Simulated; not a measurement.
# BrH4NOSi: inputs that go wrong

Aim: try 3 inputs for BrH4NOSi as typed, read how each ends, and find what has to change.

Computed with an electronic-structure code, Gaussian basis. Level: the settings change from run to run.

### Step 1. The geometry

The structure was relaxed beforehand with PBE0-D4 in a triple-zeta def2 set.

8 atoms, charge 0, spin multiplicity 1.

Atoms are counted from 1 here; the program's logs count them from 0.

Bond lengths: N1–Si2 1.699 Å, N1–H5 1.006 Å, N1–H6 1.007 Å, Si2–O3 1.631 Å, Si2–Br4 2.227 Å, Si2–H7 1.475 Å, O3–H8 0.960 Å. Angles: Si2–N1–H5 121.0°, Si2–N1–H6 121.4°, H5–N1–H6 112.6°, N1–Si2–O3 111.4°, N1–Si2–Br4 104.4°, N1–Si2–H7 117.5°, O3–Si2–Br4 112.6°, O3–Si2–H7 103.7°, Br4–Si2–H7 107.3°, Si2–O3–H8 116.8°.

### Step 2. Attempt 1

The input, in.yaml:

```yaml
crystal:
  periodic: [false, false, false]
  atoms:
    - {symbol: N, position_ang: [-1.709425, 1.490584, -0.109581]}
    - {symbol: Si, position_ang: [1.049223, -0.148794, -0.237332]}
    - {symbol: O, position_ang: [1.350879, -2.036260, 2.181299]}
    - {symbol: Br, position_ang: [0.867849, -2.222572, -3.895055]}
    - {symbol: H, position_ang: [-2.654653, 1.942114, -1.695526]}
    - {symbol: H, position_ang: [-2.094752, 2.672311, 1.331993]}
    - {symbol: H, position_ang: [3.418082, 1.318717, -0.231218]}
    - {symbol: H, position_ang: [-0.052972, -3.124002, 2.549785]}
basis:
  gaussian: {orbitals: aug-cc-pVTZ}
hamiltonian: {xc: {name: rPW86-PBE}}
output: {forces: true}
```

The run is started by

```bash
$ dft run in.yaml --threads 4 --pin off --events-out ev --progress --plain --max-ram 10444MiB
```

Output, shortened:

```text
Functional definition: rPW86-PBE
  name "rPW86-PBE"
  cite "Murray, Lee & Langreth, J. Chem. Theory Comput. 5, 2754 (2009) doi:10.1021/ct900365q"
  cite "Perdew, Burke & Ernzerhof, Phys. Rev. Lett. 77, 3865 (1996) doi:10.1103/PhysRevLett.77.3865"
  parent pbe
[...]
1453 factors; their error is unknown
[...]
mean field -81546.36543380 eV, -2996.7736555804 hartree, gradient 1.5e-6 eV, S^2 0.000000; 9 other end points of the search recorded, 0 dependent functions left out
[...]
reference -81546.36566332 eV, -2996.7736640151 hartree; 34, 34 occupied and 259, 259 virtual orbitals, 1453 factors
Total energy: -81546.36566332 eV, -2996.7736640151 hartree
Atom 0 at    -1.709425     1.490584    -0.109581 Å, force    -1.754092     1.721545    -0.092704 eV/Å
Atom 1 at     1.049223    -0.148794    -0.237332 Å, force     0.785425     0.093256     0.660364 eV/Å
Atom 2 at     1.350879    -2.036260     2.181299 Å, force    -3.011604    -1.452924    -0.271451 eV/Å
Atom 3 at     0.867849    -2.222572    -3.895055 Å, force     0.024453     0.276163     0.475840 eV/Å
Atom 4 at    -2.654653     1.942114    -1.695526 Å, force     1.691403    -0.441626     2.895883 eV/Å
Atom 5 at    -2.094752     2.672311     1.331993 Å, force     0.628190    -1.794337    -2.778170 eV/Å
Atom 6 at     3.418082     1.318717    -0.231218 Å, force    -1.325470    -0.855192     0.026416 eV/Å
Atom 7 at    -0.052972    -3.124002     2.549785 Å, force     2.961694     2.453115    -0.916177 eV/Å
Dipole moment:    -0.527663     0.618399     0.423354 e Å
```

Wall time 46 s (4 threads of INTEL XEON PLATINUM 8581C at 2.10GHz, shared host); peak memory 1 GiB.

What is wrong: The run converged, but a converged run isn't a right one. The coordinates are in bohr but typed as ångström. The shortest distance is 1.81 Å (O3–H8), against 0.96 Å in the relaxed molecule. Its energy is no property of the relaxed molecule. Fix: take the coordinates from the file in ångström.

### Step 3. Attempt 2

The input, in.yaml:

```yaml
crystal:
  periodic: [false, false, false]
  atoms:
    - {symbol: N, position_ang: [-0.953602, 0.728028, -0.176073]}
    - {symbol: Si, position_ang: [0.640844, -0.093274, -0.194524]}
    - {symbol: O, position_ang: [0.767894, -1.032787, 1.105212]}
    - {symbol: Br, position_ang: [0.499162, -1.215304, -2.133981]}
    - {symbol: H, position_ang: [-1.447866, 1.207673, -0.843738]}
    - {symbol: H, position_ang: [-1.109002, 1.659404, 0.834995]}
    - {symbol: H, position_ang: [1.768320, 0.847911, -0.192468]}
    - {symbol: H, position_ang: [0.051497, -1.454005, 1.289965]}
basis:
  gaussian: {orbitals: def2-mTZVP, fitting: {mean_field: def2-universal-jkfit}}
total_charge: 4
magnetization: {spin_polarized: true, initial_magnetization: 0}
hamiltonian: {xc: {name: rPW86-PBE}, dispersion: d4}
accuracy: high
```

Same command.

Output, shortened:

```text
Functional definition: rPW86-PBE
  name "rPW86-PBE"
  cite "Murray, Lee & Langreth, J. Chem. Theory Comput. 5, 2754 (2009) doi:10.1021/ct900365q"
  cite "Perdew, Burke & Ernzerhof, Phys. Rev. Lett. 77, 3865 (1996) doi:10.1103/PhysRevLett.77.3865"
  parent pbe
[...]
620 factors; integrals over basis functions are off by at most 8.8e-1 eV
[...]
mean field -81488.86770323 eV, -2994.6606529552 hartree, gradient 2.9e-8 eV, S^2 1.785737; 21 other end points of the search recorded, 0 dependent functions left out
reference -81488.86771598 eV, -2994.6606534240 hartree; 32, 32 occupied and 81, 81 virtual orbitals, 620 factors
Total energy: -81489.01499466 eV, -2994.6660658154 hartree
```

Run time: 30 s. Hardware: 4 threads of INTEL XEON PLATINUM 8581C at 2.10GHz, shared host; peak memory 0.58 GiB.

**Diagnosis.** It ended without an error, which proves nothing about the input. The charge is far from anything that the molecule holds. Its coordinates are also moved off the relaxed structure. It asks for charge +4; the species has 0. Its energy belongs to another ion. Fix: type the charge that the molecule really has.

### Step 4. Attempt 3

The input, in.yaml:

```yaml
crystal:
  periodic: [false, false, false]
  atoms:
    - {symbol: N, position_ang: [-0.963383, 0.761061, 0.073783]}
    - {symbol: Si, position_ang: [0.734161, -0.148573, -0.063602]}
    - {symbol: O, position_ang: [0.741837, -1.097359, 1.019902]}
    - {symbol: Br, position_ang: [0.489327, -1.119036, -2.028660]}
    - {symbol: H, position_ang: [-1.354049, 1.049789, -0.884123]}
    - {symbol: H, position_ang: [-1.129697, 1.444828, 0.666548]}
    - {symbol: H, position_ang: [1.836200, 0.701291, -0.161929]}
    - {symbol: H, position_ang: [-0.149095, -1.601583, 1.314648]}
basis:
  gaussian: {orbitals: def2-TZVP}
magnetization: {spin_polarized: true, initial_magnetization: 6}
hamiltonian: {xc: {name: rPW86-PBE}}
output: {forces: true}
```

Launched as before.

Output, shortened:

```text
Functional definition: rPW86-PBE
  name "rPW86-PBE"
  cite "Murray, Lee & Langreth, J. Chem. Theory Comput. 5, 2754 (2009) doi:10.1021/ct900365q"
  cite "Perdew, Burke & Ernzerhof, Phys. Rev. Lett. 77, 3865 (1996) doi:10.1103/PhysRevLett.77.3865"
  parent pbe
[...]
1110 factors; their error is unknown
[...]
mean field -81547.41327435 eV, -2996.8121630104 hartree, gradient 1.5e-5 eV, S^2 12.006202; 10 other end points of the search recorded, 0 dependent functions left out
[...]
reference -81547.41339296 eV, -2996.8121673692 hartree; 37, 31 occupied and 134, 140 virtual orbitals, 1110 factors
Total energy: -81547.41339296 eV, -2996.8121673692 hartree
Atom 0 at    -0.963383     0.761061     0.073783 Å, force     0.680021    -2.982733    -4.087710 eV/Å
Atom 1 at     0.734161    -0.148573    -0.063602 Å, force    -0.520903     9.586532    -5.167581 eV/Å
Atom 2 at     0.741837    -1.097359     1.019902 Å, force     1.682876    -8.701094     9.155621 eV/Å
Atom 3 at     0.489327    -1.119036    -2.028660 Å, force    -0.402654    -3.636106    -5.741152 eV/Å
Atom 4 at    -1.354049     1.049789    -0.884123 Å, force    -0.703589    -0.176192    -0.290933 eV/Å
Atom 5 at    -1.129697     1.444828     0.666548 Å, force    -1.711704     4.613511     4.902882 eV/Å
Atom 6 at     1.836200     0.701291    -0.161929 Å, force     3.015932     2.447144     0.064779 eV/Å
Atom 7 at    -0.149095    -1.601583     1.314648 Å, force    -2.039980    -1.151062     1.164094 eV/Å
Dipole moment:    -0.077571     0.097153    -0.520095 e Å
```

Run time: 13 s. Hardware: 4 threads of INTEL XEON PLATINUM 8581C at 2.10GHz, shared host; peak memory 0.45 GiB.

Diagnosis: The run converged, but a converged run isn't a right one. The spin is set far too high for this molecule. Its coordinates are also moved off the relaxed structure. It asks for 6 unpaired electrons; the ground state has 0. Its energy belongs to an excited spin state, not the ground state. To mend it, set initial_magnetization back to that of the ground state.

### Step 5. How the tries ended

| attempt | level | ended | cause | time |
| --- | --- | --- | --- | --- |
| 1 | rPW86-PBE/aug-cc-pVTZ | converged | the coordinates are in bohr but typed as ångström | 46 s |
| 2 | rPW86-PBE/def2-mTZVP | converged | the charge is far from anything that the molecule holds | 30 s |
| 3 | rPW86-PBE/def2-TZVP | converged | the spin is set far too high for this molecule | 13 s |

3 converged. The dangerous case is the input that converges on a wrong geometry, charge, spin, basis or grid: often only a look at the input shows it.

Hardware for the timed runs behind this: 4 threads of Intel Xeon Platinum 8581C. The machines were shared, and the program was a development build.
